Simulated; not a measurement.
YN:

```xyz
2
Lattice="0.0000 2.4385 2.4385 2.4385 0.0000 2.4385 2.4385 2.4385 0.0000" Properties=species:S:1:pos:R:3 pbc="T T T"
Y     0.0000    0.0000    0.0000
N     2.4385    2.4385    2.4385
```

```yaml
Program: an electronic-structure code
Task: relaxation of cell and atoms
Functional: revPBE
Potentials_or_basis: built-in PAW
Cutoff: "420 eV (not typed: the program's choice for these potentials)"
k_mesh: 9 × 9 × 9
Occupations: fermi-dirac, width 0.05 eV
Spin: no spin polarisation
```

At the start: volume 14.50 Å³/atom.

**Question.** How do energy, volume and symmetry change on relaxing?

**Answer.** It ends after 5 steps and the volume is 14.98 Å³/atom (+3.3 %); space group Fm-3m (No. 225, to 0.05 Å).

The path:
```
step  energy change (eV)  largest force (eV/Å)  volume (Å³)
   1              0.0000                0.0000        29.00
   2             -0.0139                0.0000        29.94
   3             -0.0156                0.0000        29.94
   4             -0.0156                0.0000        29.96
   5             -0.0157                0.0000        29.96
```

Final structure:
```xyz
2
Lattice="0.0000 2.4652 2.4652 2.4652 0.0000 2.4652 2.4652 2.4652 0.0000" Properties=species:S:1:pos:R:3 pbc="T T T"
Y     0.0000    0.0000    0.0000
N     2.4652    2.4652    2.4652
```

Caveat: the plane-wave basis is chosen anew once the cell has moved, so the energies of steps on either side of that aren't comparable; the PAW data sets come from PBE, with cores solved anew for the run's functional, which leaves a small shift of forces and pressure.

The revPBE cell relaxation behind this (2 atoms in its input) took 2.8 s of wall time on 2 threads of Arm Neoverse V2, with a peak memory of 0.29 GiB. Launch command: `dft run input.yaml --threads 2 --pin off --max-ram 5632MiB --backend cpu --events-out ev --progress --plain --runs-dir out`. The host was shared, and the program was a development build.
